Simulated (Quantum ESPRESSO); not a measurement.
# TbP under changes of volume

One of the cells (23.003 Å³/atom); the others are scaled copies at fixed shape and fractional positions:

```
Tb P
1.0
     0.00000    2.84400    2.84400
     2.84400    0.00000    2.84400
     2.84400    2.84400    0.00000
Tb P
1 1
Direct
  0.00000 0.00000 0.00000
  0.50000 0.50000 0.50000
```

- Program: Quantum ESPRESSO 7.5
- Functional: PBEsol
- Potentials or basis: SSSP 1.3 efficiency PBE
- Cutoff: 748 eV
- Density cutoff: 5987 eV
- k mesh: 8 × 8 × 8
- Occupations: fermi-dirac, width 0.05 eV
- Spin: collinear spin, ferromagnetic start
- Starting moments: [6.0, 0.0] μB

| volume (Å³/atom) | energy over the lowest point (meV/atom) | pressure (GPa) | moment (μB per cell) |
| --- | --- | --- | --- |
| 21.623 | 0.00 | 0.3 | 6.03 |
| 22.083 | 1.33 | -1.3 | 6.02 |
| 22.543 | 7.01 | -2.8 | 6.02 |
| 23.003 | 16.64 | -4.1 | 6.02 |
| 23.463 | 29.87 | -5.3 | 6.02 |
| 23.923 | 46.35 | -6.4 | 6.02 |
| 24.383 | ? | ? | ? |

**Question.** What does the run at 24.383 Å³/atom give?

**Answer.** Energy over the lowest point 65.80 meV/atom; pressure -7.4 GPa; moment 6.01 μB per cell.

Worked out: A Birch-Murnaghan fit of order 3 (a polynomial in V^(-2/3)) to the other rows has its minimum at 21.72 Å³/atom with B0 = V·E''(V) = 77 GPa and B' = 3.6. It gives 65.80 meV/atom at 24.383 Å³/atom, against the run's 65.80, and -dE/dV = -7.3 GPa, against -7.4. 

Energies are extrapolated to zero smearing.

Caveats: the potentials were made for another functional, which shifts forces and pressure; the magnetic or orbital state may not be the lowest; without U or exact exchange the f levels are misplaced, which can shift volumes.

Run times: 7 timed runs behind this (PBEsol single point; inputs of 2 atoms) took 81 s to 2.7 min of wall time each (median 96 s), on 2 MPI ranks of Arm Neoverse V1. Launch command: `OMP_NUM_THREADS=1 mpirun -n 2 pw.x -nk 2 -in pw.in > pw.out`. The hosts were shared, so the times are rough.
